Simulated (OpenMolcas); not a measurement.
# Ni⁴⁺ among point charges: CASSCF and CASPT2 levels and susceptibility, part 2 of 2

Aim: the splitting of the states of Ni⁴⁺ in the field of 6 point charges, its lowest levels with spin-orbit coupling and its magnetic susceptibility.

OpenMolcas 26.06; ANO-RCC-VDZP, DKH2, active space 6 electrons in 5 orbitals (3d), orbitals: per spin and parity. Surroundings: 6 point charges of -2 e arranged as an octahedron (Oh), 1.7 Å from the ion. The steps go on from the part before.

## 7. CASPT2: IPEA 0.25, imaginary shift 0.1 (closed shells correlated: 3s 3p)

a.inp

```
>>> COPY JOB001 $Project.JobIph
&CASPT2
Multistate=5 1 2 3 4 5
NoMult
Frozen=2 3
IPEA=0.25
Imaginary=0.1
MaxIter=60
WThr=0.0 0.3 0.05
PrWF=0.5
NoMix
>>> COPY JOB002 $Project.JobIph
&CASPT2
Multistate=45 1 2 3 4 5 6 7 8 9 10 11 12 13 14 15 16 17 18 19 20 21 22
23 24 25 26 27 28 29 30 31 32 33 34 35 36 37 38 39 40 41 42 43 44 45
NoMult
Frozen=2 3
IPEA=0.25
Imaginary=0.1
MaxIter=60
WThr=0.0 0.3 0.05
PrWF=0.5
NoMix
>>> COPY JOB003 $Project.JobIph
&CASPT2
Multistate=50 1 2 3 4 5 6 7 8 9 10 11 12 13 14 15 16 17 18 19 20 21 22
23 24 25 26 27 28 29 30 31 32 33 34 35 36 37 38 39 40 41 42 43 44 45 46
47 48 49 50
NoMult
Frozen=2 3
IPEA=0.25
Imaginary=0.1
MaxIter=60
WThr=0.0 0.3 0.05
PrWF=0.5
NoMix
```

Command:

```console
$ OMP_NUM_THREADS=1 MOLCAS_MEM=1689 MOLCAS_PROJECT=a pymolcas a.inp > a.log
```

The program printed:

```text
Orbital specifications:
      -----------------------

      Symmetry species                           1   2
                                                ag  au
      Frozen orbitals                            2   3
      Inactive orbitals                          1   3
      Active orbitals                            5   0
      Secondary orbitals                         7  13
      Deleted orbitals                           0   0
      Number of basis functions                 15  19
Type of calculation                        SS-CASPT2
      Fock operator                              state-specific
      IPEA shift                                 0.25
      Real shift                                 0.00
      Imaginary shift                            0.10
      The input orbitals will be transformed to quasi-canonical
Reference energy:       -1529.9571279294
      E2 (Non-variational):      -0.2978746374
      Shift correction:          -0.0000548923
      E2 (Variational):          -0.2979295297
      Total energy:           -1530.2550574591
      Residual norm:              0.0000006680
      Reference weight:           0.96420
      Contributions to the CASPT2 correlation energy
      Active & Virtual Only:         -0.0863095667
      One Inactive Excited:          -0.1479386406
      Two Inactive Excited:          -0.0636264301
Reference energy:       -1529.9571279294
      E2 (Non-variational):      -0.2978766339
      Shift correction:          -0.0000552863
      E2 (Variational):          -0.2979319203
      Total energy:           -1530.2550598497
      Residual norm:              0.0000008127
      Reference weight:           0.96420
      Contributions to the CASPT2 correlation energy
      Active & Virtual Only:         -0.0863120673
      One Inactive Excited:          -0.1479381197
      Two Inactive Excited:          -0.0636264470
::    CASPT2 Root  1     Total energy:  -1530.25505746
::    CASPT2 Root  2     Total energy:  -1530.25505985
::    CASPT2 Root  3     Total energy:  -1530.25505877
::    CASPT2 Root  4     Total energy:  -1530.22961878
::    CASPT2 Root  5     Total energy:  -1530.22961065
Orbital specifications:
      -----------------------

      Symmetry species                           1   2
                                                ag  au
      Frozen orbitals                            2   3
      Inactive orbitals                          1   3
      Active orbitals                            5   0
      Secondary orbitals                         7  13
      Deleted orbitals                           0   0
      Number of basis functions                 15  19
Type of calculation                        SS-CASPT2
      Fock operator                              state-specific
      IPEA shift                                 0.25
      Real shift                                 0.00
      Imaginary shift                            0.10
      The input orbitals will be transformed to quasi-canonical
Reference energy:       -1529.8335567391
      E2 (Non-variational):      -0.3024776655
      Shift correction:          -0.0000534786
      E2 (Variational):          -0.3025311441
      Total energy:           -1530.1360878832
      Residual norm:              0.0000001256
      Reference weight:           0.96403
      Contributions to the CASPT2 correlation energy
      Active & Virtual Only:         -0.0867282570
      One Inactive Excited:          -0.1539119929
      Two Inactive Excited:          -0.0618374155
Reference energy:       -1529.8335567391
      E2 (Non-variational):      -0.3024659750
      Shift correction:          -0.0000534722
      E2 (Variational):          -0.3025194472
      Total energy:           -1530.1360761863
      Residual norm:              0.0000001254
      Reference weight:           0.96403
      Contributions to the CASPT2 correlation energy
      Active & Virtual Only:         -0.0867261920
      One Inactive Excited:          -0.1539030454
      Two Inactive Excited:          -0.0618367376
::    CASPT2 Root  1     Total energy:  -1530.13608788
::    CASPT2 Root  2     Total energy:  -1530.13607619
::    CASPT2 Root  3     Total energy:  -1530.13539678
::    CASPT2 Root  4     Total energy:  -1530.12798123
::    CASPT2 Root  5     Total energy:  -1530.12701110
::    CASPT2 Root  6     Total energy:  -1530.12723394
::    CASPT2 Root  7     Total energy:  -1530.12157675
::    CASPT2 Root  8     Total energy:  -1530.12222476
::    CASPT2 Root  9     Total energy:  -1530.12194726
::    CASPT2 Root 10     Total energy:  -1530.11160397
::    CASPT2 Root 11     Total energy:  -1530.11170023
::    CASPT2 Root 12     Total energy:  -1530.11697160
::    CASPT2 Root 13     Total energy:  -1530.11745634
::    CASPT2 Root 14     Total energy:  -1530.11730576
::    CASPT2 Root 15     Total energy:  -1530.10769699
::    CASPT2 Root 16     Total energy:  -1530.10766491
::    CASPT2 Root 17     Total energy:  -1530.10781702
::    CASPT2 Root 18     Total energy:  -1530.10198727
::    CASPT2 Root 19     Total energy:  -1530.09623132
::    CASPT2 Root 20     Total energy:  -1530.09623211
::    CASPT2 Root 21     Total energy:  -1530.09623875
::    CASPT2 Root 22     Total energy:  -1530.09724247
::    CASPT2 Root 23     Total energy:  -1530.09715103
::    CASPT2 Root 24     Total energy:  -1530.09722677
::    CASPT2 Root 25     Total energy:  -1530.08441861
::    CASPT2 Root 26     Total energy:  -1530.08420705
::    CASPT2 Root 27     Total energy:  -1530.07473451
::    CASPT2 Root 28     Total energy:  -1530.06924474
::    CASPT2 Root 29     Total energy:  -1530.06926826
::    CASPT2 Root 30     Total energy:  -1530.06926992
Orbital specifications:
      -----------------------

      Symmetry species                           1   2
                                                ag  au
      Frozen orbitals                            2   3
      Inactive orbitals                          1   3
      Active orbitals                            5   0
      Secondary orbitals                         7  13
      Deleted orbitals                           0   0
      Number of basis functions                 15  19
Type of calculation                        SS-CASPT2
      Fock operator                              state-specific
      IPEA shift                                 0.25
      Real shift                                 0.00
      Imaginary shift                            0.10
      The input orbitals will be transformed to quasi-canonical
Reference energy:       -1529.7840092500
      E2 (Non-variational):      -0.2981378602
      Shift correction:          -0.0000486759
      E2 (Variational):          -0.2981865361
      Total energy:           -1530.0821957861
      Residual norm:              0.0000008817
      Reference weight:           0.96566
      Contributions to the CASPT2 correlation energy
      Active & Virtual Only:         -0.0859027424
      One Inactive Excited:          -0.1501745351
      Two Inactive Excited:          -0.0620605827
Reference energy:       -1529.7715432824
      E2 (Non-variational):      -0.2999817743
      Shift correction:          -0.0000507341
      E2 (Variational):          -0.3000325084
      Total energy:           -1530.0715757908
      Residual norm:              0.0000000683
      Reference weight:           0.96490
      Contributions to the CASPT2 correlation energy
      Active & Virtual Only:         -0.0851412260
      One Inactive Excited:          -0.1559743600
      Two Inactive Excited:          -0.0588661883
::    CASPT2 Root  1     Total energy:  -1530.08219579
::    CASPT2 Root  2     Total energy:  -1530.07157579
::    CASPT2 Root  3     Total energy:  -1530.07389935
::    CASPT2 Root  4     Total energy:  -1530.07393009
::    CASPT2 Root  5     Total energy:  -1530.06149863
::    CASPT2 Root  6     Total energy:  -1530.06131155
::    CASPT2 Root  7     Total energy:  -1530.06128396
::    CASPT2 Root  8     Total energy:  -1530.05436125
::    CASPT2 Root  9     Total energy:  -1530.05424294
::    CASPT2 Root 10     Total energy:  -1530.05398370
::    CASPT2 Root 11     Total energy:  -1530.04456333
::    CASPT2 Root 12     Total energy:  -1530.04377287
::    CASPT2 Root 13     Total energy:  -1530.04377392
::    CASPT2 Root 14     Total energy:  -1530.04375602
::    CASPT2 Root 15     Total energy:  -1530.04722674
::    CASPT2 Root 16     Total energy:  -1530.04730363
::    CASPT2 Root 17     Total energy:  -1530.04780640
::    CASPT2 Root 18     Total energy:  -1530.03337036
::    CASPT2 Root 19     Total energy:  -1530.03351469
::    CASPT2 Root 20     Total energy:  -1530.02783089
::    CASPT2 Root 21     Total energy:  -1530.02787124
::    CASPT2 Root 22     Total energy:  -1530.02809601
::    CASPT2 Root 23     Total energy:  -1530.01504271
::    CASPT2 Root 24     Total energy:  -1530.02704387
::    CASPT2 Root 25     Total energy:  -1530.02704967
::    CASPT2 Root 26     Total energy:  -1530.02720404
::    CASPT2 Root 27     Total energy:  -1530.00311643
::    CASPT2 Root 28     Total energy:  -1530.00314853
::    CASPT2 Root 29     Total energy:  -1529.97591207
::    CASPT2 Root 30     Total energy:  -1529.96947318
```

This run took 8.8 s in all on 1 thread, shared host.

SS-CASPT2: lowest energy less the reference's lowest, -0.2979 hartree; reference weights 0.955 to 0.966.

States without spin-orbit coupling:

```
state  degeneracy  E (cm-1)  free-ion L (%)
  5T2           3         0         D (100)
   5E           2      5584         D (100)
  3T1           3     26162          H (75)
  3T2           3     28016          H (88)
  3T1           3     29221          H (68)
  3T1           3     30247          P (67)
   3E           2     31474          H (92)
  3T2           3     32336          G (51)
  3A2           1     33595         F (100)
  3T2           3     34644          F (50)
  3T1           3     34858          F (46)
   3E           2     37474          G (90)
  1A1           1     37939          I (55)
  3A1           1     39577         G (100)
  1T1           3     39928          I (72)
  3T1           3     40778          G (65)
  1T2           3     42511          I (97)
   1E           2     44061          G (61)
  1A1           1     44131          G (46)
  3T2           3     44389          D (98)
  1T1           3     45566          G (71)
  1A2           1     46198          I (99)
  1T2           3     46373          I (85)
   3E           2     47241          D (97)
```

With spin-orbit coupling:

```tsv
E (cm-1)	Degeneracy	Label	2S+1
0	3	T2	5
350	2	E	5
410	3	T1	5
850	1	A1	5
1000	3	T1	5
1090	3	T2	5
6280	1	A2	5
6310	3	T2	5
6340	2	E	5
6380	3	T1	5
6420	1	A1	5
26390	2	E	3
26470	3	T2	3
26900	1	A1	3
27080	3	T1	3
28380	1	A2	3
28520	3	T2	3
28640	3	T1	3
28800	2	E	3
29590	2	E	3
29690	3	T1	3
29730	3	T2	3
29840	1	A1	3
30310	2	E	3
```

Powder χT (cm³ K/mol): 3.29 at 2 K, 3.31 at 5 K, 3.34 at 10 K, 3.41 at 20 K, 3.60 at 50 K, 3.91 at 100 K, 4.15 at 150 K, 4.30 at 200 K, 4.39 at 250 K, 4.43 at 300 K.

## 8. The methods side by side

A. CASSCF
B. SS-CASPT2, IPEA 0.25, imaginary shift 0.1 (closed shells correlated: 3s 3p)

| method | ground state | first state of that spin (cm-1) | first gap with spin-orbit (cm-1) | χT at 300 K |
| --- | --- | --- | --- | --- |
| A | 5T2 | 5E 4973 | 345.1 | 4.47 |
| B | 5T2 | 5E 5584 | 353.2 | 4.43 |

## 9. Outcome

What follows sums up all 2 parts.

| quantity | value |
| --- | --- |
| method | SS-CASPT2, IPEA 0.25, imaginary shift 0.1 (closed shells correlated: 3s 3p) |
| spin-free ground state | 5T2, 3-fold in its orbital part |
| first state of the same spin within the active space | 5E at 5580 cm⁻¹ |
| lowest level | 3-fold T2 |
| next level | 353.2 cm⁻¹ |
| χT at 300 K | 4.43 cm³ K/mol |
| effective moment at 300 K | 5.95 μB |

Cost by method:

```csv
method,time of its own steps,time with the reference
A. CASSCF,41 s,41 s
"B. SS-CASPT2, IPEA 0.25, imaginary shift 0.1, +3s 3p",8.8 s,50 s
```

Times are of one thread on a shared host.

The spin-free ground state (5T2) comes to 100 % from free-ion D terms and keeps the highest spin of the shell. χT at 300 K is 4.43, against 3.01 cm³ K/mol for the spin alone, so orbital moment adds to it. An active space of the d shell alone favours high spin; real ions in strong fields can be low spin. CASPT2 does not keep the components of a term degenerate, and the means are used. The field of point charges can differ much from that of real complexes. With metal d orbitals alone active, the gaps between spin states are rough; where two lie within a few thousand cm-1, their order is open. Point charges carry no covalency, so the field is a model and not that of real ligands.
